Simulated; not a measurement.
# CHGa (triplet): PBE, r2SCAN, PBE0, B3LYP, wB97M-V, B2PLYP over vertical spin and charge gaps, cc-pVDZ

How well do these functionals follow the top wave-function level for CHGa (triplet) over vertical spin and charge gaps?

Computed with an electronic-structure code, Gaussian basis. Level: cc-pVDZ, all electrons in the functionals, frozen cores in the correlation of double hybrids and RPA.

To be run: PBE, r2SCAN, PBE0, B3LYP, wB97M-V, B2PLYP, at charge 0, triplet; charge 0, singlet; charge 0, quintet; charge 1, doublet; charge 1, quartet.

11 further runs of the same task are left out: 4 for a known fault of the program, 1 that didn't finish, 6 set aside as unsound or not needed. Runs told in other sessions of the task aren't counted.

### Step 1. What is computed

The geometry is a PBE0/def2-TZVP stationary point (not a proven minimum). No spin-orbit coupling is included. The filled d shell of Ga may be among the frozen orbitals whatever the setting's name suggests.

3 atoms, charge 0, spin multiplicity 3.

Atoms are counted from 1 here; the program's logs count them from 0.

Bond lengths: C1–Ga2 1.902 Å, Ga2–H3 1.572 Å. Angles: C1–Ga2–H3 180.0°.

No dispersion term is added; wB97M-V holds VV10 nonlocal correlation. B3LYP takes the VWN-RPA correlation.

The geometry shown and the zero of energy belong to the point charge 0, triplet. The yardstick, FCI, and other wave-function levels (R restricted, U unrestricted, valence and pair active spaces) come from earlier runs.

### Step 2. PBE, charge 0, triplet

in.yaml reads:

```yaml
crystal:
  periodic: [false, false, false]
  atoms:
    - {symbol: C, position_ang: [0.000000, 0.000000, 1.791800]}
    - {symbol: Ga, position_ang: [0.000000, 0.000000, -0.109800]}
    - {symbol: H, position_ang: [0.000000, 0.000000, -1.682000]}
basis:
  gaussian: {orbitals: cc-pVDZ}
magnetization: {spin_polarized: true, initial_magnetization: 2}
hamiltonian: {xc: {name: PBE}}
output: {orbitals: {seedname: orbitals}}
```

Launch:

```console
$ dft run in.yaml --threads 1 --pin off --events-out ev --progress --plain --max-ram 3328MiB --backend cpu
```

What it wrote (excerpt; [...] marks lines left out):

```text
Functional definition: PBE
  name "PBE"
  cite "Perdew, Burke & Ernzerhof, Phys. Rev. Lett. 77, 3865 (1996) doi:10.1103/PhysRevLett.77.3865"
  parent pbe
[...]
499 factors; integrals over basis functions are off by at most 9.9e-4 eV
[...]
mean field -53415.32731279 eV, -1962.9770725359 hartree, gradient 8.0e-5 eV, S^2 2.004031; 3 other end points of the search recorded, 0 dependent functions left out
reference -53415.32734784 eV, -1962.9770738238 hartree; 20, 18 occupied and 26, 28 virtual orbitals, 499 factors
Total energy: -53415.32734784 eV, -1962.9770738238 hartree
```

Wall time 1.5 s (1 thread of AMD EPYC 7R13, shared host).

From the report: ⟨S²⟩ of the determinant 2.004 (pure triplet: 2.00).

### Step 3. PBE, charge 0, singlet

Changes to in.yaml since step 2:

```diff
@@ -8,3 +8,3 @@
   gaussian: {orbitals: cc-pVDZ}
-magnetization: {spin_polarized: true, initial_magnetization: 2}
+magnetization: {spin_polarized: true, initial_magnetization: 0}
 hamiltonian: {xc: {name: PBE}}
```

Same command.

What it wrote (excerpt; [...] marks lines left out):

```text
Functional definition: PBE
  name "PBE"
  cite "Perdew, Burke & Ernzerhof, Phys. Rev. Lett. 77, 3865 (1996) doi:10.1103/PhysRevLett.77.3865"
  parent pbe
[...]
499 factors; integrals over basis functions are off by at most 9.9e-4 eV
[...]
mean field -53415.03388893 eV, -1962.9662894077 hartree, gradient 2.4e-5 eV, S^2 1.003167; 10 other end points of the search recorded, 0 dependent functions left out
reference -53415.03392133 eV, -1962.9662905986 hartree; 19, 19 occupied and 27, 27 virtual orbitals, 499 factors
Total energy: -53415.03392133 eV, -1962.9662905986 hartree
```

Wall time 6 s (1 thread of AMD EPYC 7R13, shared host).

From the report: ⟨S²⟩ of the determinant 1.003 (pure singlet: 0.00). The determinant of PBE (⟨S²⟩ 1.00) is far from a pure spin state, so its energy mixes those of several spin states; that is harmless only where they are near-degenerate.

From charge 0, triplet: +0.293 eV.

### Step 4. PBE, charge 0, quintet

Changes to in.yaml since step 3:

```diff
@@ -8,3 +8,3 @@
   gaussian: {orbitals: cc-pVDZ}
-magnetization: {spin_polarized: true, initial_magnetization: 0}
+magnetization: {spin_polarized: true, initial_magnetization: 4}
 hamiltonian: {xc: {name: PBE}}
```

The command is unchanged.

What it wrote (excerpt; [...] marks lines left out):

```text
Functional definition: PBE
  name "PBE"
  cite "Perdew, Burke & Ernzerhof, Phys. Rev. Lett. 77, 3865 (1996) doi:10.1103/PhysRevLett.77.3865"
  parent pbe
[...]
499 factors; integrals over basis functions are off by at most 9.9e-4 eV
[...]
mean field -53412.23002841 eV, -1962.8632494341 hartree, gradient 3.4e-5 eV, S^2 6.002671; 9 other end points of the search recorded, 0 dependent functions left out
reference -53412.23006474 eV, -1962.8632507694 hartree; 21, 17 occupied and 25, 29 virtual orbitals, 499 factors
Total energy: -53412.23006474 eV, -1962.8632507694 hartree
```

Wall time 3.4 s (1 thread of AMD EPYC 7R13, shared host).

From the report: ⟨S²⟩ of the determinant 6.003 (pure quintet: 6.00).

From charge 0, triplet: +3.097 eV.

### Step 5. PBE, charge 1, doublet

Changes to in.yaml since step 4:

```diff
@@ -8,3 +8,4 @@
   gaussian: {orbitals: cc-pVDZ}
-magnetization: {spin_polarized: true, initial_magnetization: 4}
+total_charge: 1
+magnetization: {spin_polarized: true, initial_magnetization: 1}
 hamiltonian: {xc: {name: PBE}}
```

Launched as before.

What it wrote (excerpt; [...] marks lines left out):

```text
Functional definition: PBE
  name "PBE"
  cite "Perdew, Burke & Ernzerhof, Phys. Rev. Lett. 77, 3865 (1996) doi:10.1103/PhysRevLett.77.3865"
  parent pbe
[...]
499 factors; integrals over basis functions are off by at most 9.9e-4 eV
[...]
mean field -53406.40151794 eV, -1962.6490556253 hartree, gradient 6.4e-5 eV, S^2 1.379759; 14 other end points of the search recorded, 0 dependent functions left out
reference -53406.40155238 eV, -1962.6490568910 hartree; 19, 18 occupied and 27, 28 virtual orbitals, 499 factors
Total energy: -53406.40155238 eV, -1962.6490568910 hartree
```

It took 4.5 s on 1 thread of AMD EPYC 7R13, shared host.

From the report: ⟨S²⟩ of the determinant 1.380 (pure doublet: 0.75). The determinant of PBE (⟨S²⟩ 1.38) is far from a pure spin state, so its energy mixes those of several spin states; that is harmless only where they are near-degenerate.

From charge 0, triplet: +8.926 eV.

### Step 6. PBE, charge 1, quartet

Changes to in.yaml since step 5:

```diff
@@ -9,3 +9,3 @@
 total_charge: 1
-magnetization: {spin_polarized: true, initial_magnetization: 1}
+magnetization: {spin_polarized: true, initial_magnetization: 3}
 hamiltonian: {xc: {name: PBE}}
```

The command is unchanged.

What it wrote (excerpt; [...] marks lines left out):

```text
Functional definition: PBE
  name "PBE"
  cite "Perdew, Burke & Ernzerhof, Phys. Rev. Lett. 77, 3865 (1996) doi:10.1103/PhysRevLett.77.3865"
  parent pbe
[...]
499 factors; integrals over basis functions are off by at most 9.9e-4 eV
[...]
mean field -53406.69628967 eV, -1962.6598882865 hartree, gradient 8.0e-5 eV, S^2 3.751575; 0 other end points of the search recorded, 0 dependent functions left out
reference -53406.69632624 eV, -1962.6598896304 hartree; 20, 17 occupied and 26, 29 virtual orbitals, 499 factors
Total energy: -53406.69632624 eV, -1962.6598896304 hartree
```

It took 0.91 s on 1 thread of AMD EPYC 7R13, shared host.

From the report: ⟨S²⟩ of the determinant 3.752 (pure quartet: 3.75).

From charge 0, triplet: +8.631 eV.

### Step 7. r2SCAN, charge 0, triplet

Changes to in.yaml since step 6:

```diff
@@ -8,5 +8,3 @@
   gaussian: {orbitals: cc-pVDZ}
-total_charge: 1
-magnetization: {spin_polarized: true, initial_magnetization: 3}
-hamiltonian: {xc: {name: PBE}}
-output: {orbitals: {seedname: orbitals}}
+magnetization: {spin_polarized: true, initial_magnetization: 2}
+hamiltonian: {xc: {name: r2SCAN}}
```

Same command.

What it wrote (excerpt; [...] marks lines left out):

```text
Functional definition: r2SCAN
  name "r2SCAN"
  cite "Furness, Kaplan, Ning, Perdew & Sun, J. Phys. Chem. Lett. 11, 8208 (2020) doi:10.1021/acs.jpclett.0c02405"
  cite "Furness, Kaplan, Ning, Perdew & Sun, J. Phys. Chem. Lett. 11, 9248 (2020) doi:10.1021/acs.jpclett.0c03077"
  parent r2scan
[...]
499 factors; integrals over basis functions are off by at most 9.9e-4 eV
[...]
mean field -53423.65838598 eV, -1963.2832338285 hartree, gradient 3.8e-5 eV, S^2 2.007755; 1 other end points of the search recorded, 0 dependent functions left out
reference -53423.65839877 eV, -1963.2832342984 hartree; 20, 18 occupied and 26, 28 virtual orbitals, 499 factors
Total energy: -53423.65839877 eV, -1963.2832342984 hartree
```

Wall time 2.2 s (1 thread of AMD EPYC 7R13, shared host).

From the report: ⟨S²⟩ of the determinant 2.008 (pure triplet: 2.00).

### Step 8. r2SCAN, charge 0, singlet

Changes to in.yaml since step 7:

```diff
@@ -8,3 +8,4 @@
   gaussian: {orbitals: cc-pVDZ}
-magnetization: {spin_polarized: true, initial_magnetization: 2}
+magnetization: {spin_polarized: true, initial_magnetization: 0}
 hamiltonian: {xc: {name: r2SCAN}}
+output: {forces: true}
```

Launched as before.

What it wrote:

```text
Functional definition: r2SCAN
  name "r2SCAN"
  cite "Furness, Kaplan, Ning, Perdew & Sun, J. Phys. Chem. Lett. 11, 8208 (2020) doi:10.1021/acs.jpclett.0c02405"
  cite "Furness, Kaplan, Ning, Perdew & Sun, J. Phys. Chem. Lett. 11, 9248 (2020) doi:10.1021/acs.jpclett.0c03077"
  parent r2scan
  parameter k0 = 0.174
  parameter k1 = 0.065
  parameter a1 = 4.9479
  exchange = r2scan_x(k0 = k0, k1 = k1, a1 = a1)
  correlation = r2scan_c
499 factors; integrals over basis functions are off by at most 9.9e-4 eV
mean field evaluation 1: about -53418.0787 eV, gradient 2.4e1 eV
mean field evaluation 2: about -53364.4056 eV, gradient 6.6e1 eV
mean field evaluation 4: about -53421.8891 eV, gradient 7.1e0 eV
mean field evaluation 8: about -53423.2748 eV, gradient 3.9e0 eV
mean field evaluation 16: about -53423.4312 eV, gradient 3.7e-5 eV
mean field evaluation 32: about -53423.4312 eV, gradient 1.0e-4 eV
mean field -53423.43119272 eV, -1963.2748846303 hartree, gradient 2.2e-5 eV, S^2 1.006739; 4 other end points of the search recorded, 0 dependent functions left out
the calculation of the forces begins
reference -53423.43120519 eV, -1963.2748850886 hartree; 19, 19 occupied and 27, 27 virtual orbitals, 499 factors
Total energy: -53423.43120519 eV, -1963.2748850886 hartree
Atom 0 at     0.000000     0.000000     1.791800 Å, force     0.000000    -0.000000     0.136687 eV/Å
Atom 1 at     0.000000     0.000000    -0.109800 Å, force    -0.000000     0.000000    -0.130189 eV/Å
Atom 2 at     0.000000     0.000000    -1.682000 Å, force     0.000000    -0.000000    -0.006498 eV/Å
Dipole moment:     0.000000    -0.000000    -0.635429 e Å
```

Wall time 6.5 s (1 thread of AMD EPYC 7R13, shared host).

From the report: ⟨S²⟩ of the determinant 1.007 (pure singlet: 0.00). The determinant of r2SCAN (⟨S²⟩ 1.01) is far from a pure spin state, so its energy mixes those of several spin states; that is harmless only where they are near-degenerate.

From charge 0, triplet: +0.227 eV.

### Step 9. r2SCAN, charge 0, quintet

Changes to in.yaml since step 8:

```diff
@@ -8,3 +8,3 @@
   gaussian: {orbitals: cc-pVDZ}
-magnetization: {spin_polarized: true, initial_magnetization: 0}
+magnetization: {spin_polarized: true, initial_magnetization: 4}
 hamiltonian: {xc: {name: r2SCAN}}
```

Launched as before.

What it wrote:

```text
Functional definition: r2SCAN
  name "r2SCAN"
  cite "Furness, Kaplan, Ning, Perdew & Sun, J. Phys. Chem. Lett. 11, 8208 (2020) doi:10.1021/acs.jpclett.0c02405"
  cite "Furness, Kaplan, Ning, Perdew & Sun, J. Phys. Chem. Lett. 11, 9248 (2020) doi:10.1021/acs.jpclett.0c03077"
  parent r2scan
  parameter k0 = 0.174
  parameter k1 = 0.065
  parameter a1 = 4.9479
  exchange = r2scan_x(k0 = k0, k1 = k1, a1 = a1)
  correlation = r2scan_c
499 factors; integrals over basis functions are off by at most 9.9e-4 eV
mean field evaluation 1: about -53419.0182 eV, gradient 1.5e1 eV
mean field evaluation 2: about -53416.4566 eV, gradient 2.3e1 eV
mean field evaluation 4: about -53420.8981 eV, gradient 2.4e0 eV
mean field evaluation 8: about -53420.9695 eV, gradient 7.6e-2 eV
mean field evaluation 16: about -53420.9696 eV, gradient 6.2e-5 eV
mean field evaluation 32: about -53420.9695 eV, gradient 6.1e-2 eV
mean field evaluation 64: about -53420.5751 eV, gradient 4.9e-1 eV
mean field -53420.96961263 eV, -1963.1844232306 hartree, gradient 5.9e-6 eV, S^2 6.007449; 10 other end points of the search recorded, 0 dependent functions left out
the calculation of the forces begins
reference -53420.96962567 eV, -1963.1844237097 hartree; 21, 17 occupied and 25, 29 virtual orbitals, 499 factors
Total energy: -53420.96962567 eV, -1963.1844237097 hartree
Atom 0 at     0.000000     0.000000     1.791800 Å, force    -0.000000     0.000000     1.060745 eV/Å
Atom 1 at     0.000000     0.000000    -0.109800 Å, force    -0.000000     0.000000    -1.922407 eV/Å
Atom 2 at     0.000000     0.000000    -1.682000 Å, force     0.000000    -0.000000     0.861662 eV/Å
Dipole moment:     0.000000    -0.000000    -0.022848 e Å
```

It took 8.5 s on 1 thread of AMD EPYC 7R13, shared host.

From the report: ⟨S²⟩ of the determinant 6.007 (pure quintet: 6.00).

From charge 0, triplet: +2.689 eV.

### Step 10. r2SCAN, charge 1, doublet

Changes to in.yaml since step 9:

```diff
@@ -8,4 +8,4 @@
   gaussian: {orbitals: cc-pVDZ}
-magnetization: {spin_polarized: true, initial_magnetization: 4}
+total_charge: 1
+magnetization: {spin_polarized: true, initial_magnetization: 1}
 hamiltonian: {xc: {name: r2SCAN}}
-output: {forces: true}
```

Same command.

What it wrote (excerpt; [...] marks lines left out):

```text
Functional definition: r2SCAN
  name "r2SCAN"
  cite "Furness, Kaplan, Ning, Perdew & Sun, J. Phys. Chem. Lett. 11, 8208 (2020) doi:10.1021/acs.jpclett.0c02405"
  cite "Furness, Kaplan, Ning, Perdew & Sun, J. Phys. Chem. Lett. 11, 9248 (2020) doi:10.1021/acs.jpclett.0c03077"
  parent r2scan
[...]
499 factors; integrals over basis functions are off by at most 9.9e-4 eV
[...]
mean field -53414.87001614 eV, -1962.9602671937 hartree, gradient 2.6e-5 eV, S^2 1.489033; 11 other end points of the search recorded, 0 dependent functions left out
reference -53414.87002826 eV, -1962.9602676391 hartree; 19, 18 occupied and 27, 28 virtual orbitals, 499 factors
Total energy: -53414.87002826 eV, -1962.9602676391 hartree
```

Run time: 10 s. Hardware: 1 thread of AMD EPYC 7R13, shared host.

From the report: ⟨S²⟩ of the determinant 1.489 (pure doublet: 0.75). The determinant of r2SCAN (⟨S²⟩ 1.49) is far from a pure spin state, so its energy mixes those of several spin states; that is harmless only where they are near-degenerate.

From charge 0, triplet: +8.788 eV.

### Step 11. r2SCAN, charge 1, quartet

Changes to in.yaml since step 10:

```diff
@@ -9,3 +9,4 @@
 total_charge: 1
-magnetization: {spin_polarized: true, initial_magnetization: 1}
+magnetization: {spin_polarized: true, initial_magnetization: 3}
 hamiltonian: {xc: {name: r2SCAN}}
+output: {forces: true}
```

Launched as before.

What it wrote:

```text
Functional definition: r2SCAN
  name "r2SCAN"
  cite "Furness, Kaplan, Ning, Perdew & Sun, J. Phys. Chem. Lett. 11, 8208 (2020) doi:10.1021/acs.jpclett.0c02405"
  cite "Furness, Kaplan, Ning, Perdew & Sun, J. Phys. Chem. Lett. 11, 9248 (2020) doi:10.1021/acs.jpclett.0c03077"
  parent r2scan
  parameter k0 = 0.174
  parameter k1 = 0.065
  parameter a1 = 4.9479
  exchange = r2scan_x(k0 = k0, k1 = k1, a1 = a1)
  correlation = r2scan_c
499 factors; integrals over basis functions are off by at most 9.9e-4 eV
mean field evaluation 1: about -53408.3684 eV, gradient 3.0e1 eV
mean field evaluation 2: about -53367.2449 eV, gradient 6.2e1 eV
mean field evaluation 4: about -53415.3018 eV, gradient 1.2e0 eV
mean field evaluation 8: about -53415.3162 eV, gradient 5.8e-2 eV
mean field evaluation 16: about -53415.3162 eV, gradient 3.6e-5 eV
mean field -53415.31624799 eV, -1962.9766659119 hartree, gradient 3.6e-5 eV, S^2 3.752882; 0 other end points of the search recorded, 0 dependent functions left out
the calculation of the forces begins
reference -53415.31626073 eV, -1962.9766663799 hartree; 20, 17 occupied and 26, 29 virtual orbitals, 499 factors
Total energy: -53415.31626073 eV, -1962.9766663799 hartree
Atom 0 at     0.000000     0.000000     1.791800 Å, force    -0.000000     0.000000    -0.685605 eV/Å
Atom 1 at     0.000000     0.000000    -0.109800 Å, force    -0.000000    -0.000000     0.000581 eV/Å
Atom 2 at     0.000000     0.000000    -1.682000 Å, force     0.000000    -0.000000     0.685024 eV/Å
Dipole moment:     0.000000    -0.000000    -0.187456 e Å
```

Run time: 2.1 s. Hardware: 1 thread of AMD EPYC 7R13, shared host.

From the report: ⟨S²⟩ of the determinant 3.753 (pure quartet: 3.75).

From charge 0, triplet: +8.342 eV.

### Step 12. PBE0, charge 0, triplet

Changes to in.yaml since step 11:

```diff
@@ -8,5 +8,4 @@
   gaussian: {orbitals: cc-pVDZ}
-total_charge: 1
-magnetization: {spin_polarized: true, initial_magnetization: 3}
-hamiltonian: {xc: {name: r2SCAN}}
-output: {forces: true}
+magnetization: {spin_polarized: true, initial_magnetization: 2}
+hamiltonian: {xc: {name: PBE0}}
+output: {orbitals: {seedname: orbitals}}
```

Same command.

What it wrote (excerpt; [...] marks lines left out):

```text
Functional definition: PBE0
  name "PBE0"
  cite "Adamo & Barone, J. Chem. Phys. 110, 6158 (1999) doi:10.1063/1.478522"
  cite "Perdew, Burke & Ernzerhof, Phys. Rev. Lett. 77, 3865 (1996) doi:10.1103/PhysRevLett.77.3865"
  parent pbe
[...]
499 factors; integrals over basis functions are off by at most 9.9e-4 eV
[...]
mean field -53416.35682192 eV, -1963.0149062985 hartree, gradient 5.5e-6 eV, S^2 2.004460; 1 other end points of the search recorded, 0 dependent functions left out
reference -53416.35684855 eV, -1963.0149072771 hartree; 20, 18 occupied and 26, 28 virtual orbitals, 499 factors
Total energy: -53416.35684855 eV, -1963.0149072771 hartree
```

Run time: 1.4 s. Hardware: 1 thread of AMD EPYC 7R13, shared host.

From the report: ⟨S²⟩ of the determinant 2.004 (pure triplet: 2.00).

### Step 13. PBE0, charge 0, singlet

Changes to in.yaml since step 12:

```diff
@@ -8,4 +8,4 @@
   gaussian: {orbitals: cc-pVDZ}
-magnetization: {spin_polarized: true, initial_magnetization: 2}
+magnetization: {spin_polarized: true, initial_magnetization: 0}
 hamiltonian: {xc: {name: PBE0}}
-output: {orbitals: {seedname: orbitals}}
+output: {forces: true, orbitals: {seedname: orbitals}}
```

Launched as before.

What it wrote:

```text
Functional definition: PBE0
  name "PBE0"
  cite "Adamo & Barone, J. Chem. Phys. 110, 6158 (1999) doi:10.1063/1.478522"
  cite "Perdew, Burke & Ernzerhof, Phys. Rev. Lett. 77, 3865 (1996) doi:10.1103/PhysRevLett.77.3865"
  parent pbe
  parameter a = 0.25
  parameter kappa = 0.804
  parameter beta = 0.06672455060314922
  exchange = (1 - a)*pbe_x(kappa = kappa, mu = beta*pi^2/3) + a*exact_x
  correlation = pbe_c(beta = beta)
499 factors; integrals over basis functions are off by at most 9.9e-4 eV
mean field evaluation 1: about -53412.0024 eV, gradient 2.1e1 eV
mean field evaluation 2: about -53395.5921 eV, gradient 4.5e1 eV
mean field evaluation 4: about -53415.0764 eV, gradient 1.3e0 eV
mean field evaluation 8: about -53415.1019 eV, gradient 2.9e-2 eV
mean field evaluation 16: about -53415.2622 eV, gradient 1.1e0 eV
mean field evaluation 32: about -53415.2395 eV, gradient 2.9e-1 eV
mean field evaluation 64: about -53415.1019 eV, gradient 2.9e-5 eV
mean field -53416.04490747 eV, -1963.0034436537 hartree, gradient 2.2e-5 eV, S^2 1.004005; 7 other end points of the search recorded, 0 dependent functions left out
the calculation of the forces begins
reference -53416.04493206 eV, -1963.0034445574 hartree; 19, 19 occupied and 27, 27 virtual orbitals, 499 factors
Total energy: -53416.04493206 eV, -1963.0034445574 hartree
Atom 0 at     0.000000     0.000000     1.791800 Å, force    -0.000000     0.000000     0.166817 eV/Å
Atom 1 at     0.000000     0.000000    -0.109800 Å, force     0.000000    -0.000000    -0.115110 eV/Å
Atom 2 at     0.000000     0.000000    -1.682000 Å, force    -0.000000     0.000000    -0.051707 eV/Å
Dipole moment:     0.000000    -0.000000    -0.669822 e Å
```

Wall time 4.8 s (1 thread of AMD EPYC 7R13, shared host).

From the report: ⟨S²⟩ of the determinant 1.004 (pure singlet: 0.00). The determinant of PBE0 (⟨S²⟩ 1.00) is far from a pure spin state, so its energy mixes those of several spin states; that is harmless only where they are near-degenerate.

From charge 0, triplet: +0.312 eV.

### Step 14. PBE0, charge 0, quintet

Changes to in.yaml since step 13:

```diff
@@ -8,3 +8,3 @@
   gaussian: {orbitals: cc-pVDZ}
-magnetization: {spin_polarized: true, initial_magnetization: 0}
+magnetization: {spin_polarized: true, initial_magnetization: 4}
 hamiltonian: {xc: {name: PBE0}}
```

Same command.

What it wrote:

```text
Functional definition: PBE0
  name "PBE0"
  cite "Adamo & Barone, J. Chem. Phys. 110, 6158 (1999) doi:10.1063/1.478522"
  cite "Perdew, Burke & Ernzerhof, Phys. Rev. Lett. 77, 3865 (1996) doi:10.1103/PhysRevLett.77.3865"
  parent pbe
  parameter a = 0.25
  parameter kappa = 0.804
  parameter beta = 0.06672455060314922
  exchange = (1 - a)*pbe_x(kappa = kappa, mu = beta*pi^2/3) + a*exact_x
  correlation = pbe_c(beta = beta)
499 factors; integrals over basis functions are off by at most 9.9e-4 eV
mean field evaluation 1: about -53411.9998 eV, gradient 1.3e1 eV
mean field evaluation 2: about -53411.3178 eV, gradient 1.5e1 eV
mean field evaluation 4: about -53413.1192 eV, gradient 4.0e-1 eV
mean field evaluation 8: about -53413.1417 eV, gradient 4.7e-2 eV
mean field evaluation 16: about -53413.1417 eV, gradient 4.5e-5 eV
mean field evaluation 32: about -53413.5370 eV, gradient 1.7e-2 eV
mean field evaluation 64: about -53413.1776 eV, gradient 3.1e0 eV
mean field -53413.53698892 eV, -1962.9112793469 hartree, gradient 1.2e-5 eV, S^2 6.003655; 6 other end points of the search recorded, 0 dependent functions left out
the calculation of the forces begins
reference -53413.53701618 eV, -1962.9112803487 hartree; 21, 17 occupied and 25, 29 virtual orbitals, 499 factors
Total energy: -53413.53701618 eV, -1962.9112803487 hartree
Atom 0 at     0.000000     0.000000     1.791800 Å, force    -0.000000     0.000000     1.097997 eV/Å
Atom 1 at     0.000000     0.000000    -0.109800 Å, force     0.000000    -0.000000    -1.888038 eV/Å
Atom 2 at     0.000000     0.000000    -1.682000 Å, force    -0.000000    -0.000000     0.790041 eV/Å
Dipole moment:     0.000000    -0.000000    -0.050138 e Å
```

It took 5 s on 1 thread of AMD EPYC 7R13, shared host.

From the report: ⟨S²⟩ of the determinant 6.004 (pure quintet: 6.00).

From charge 0, triplet: +2.820 eV.

(Part 1 of 3 ends here.)
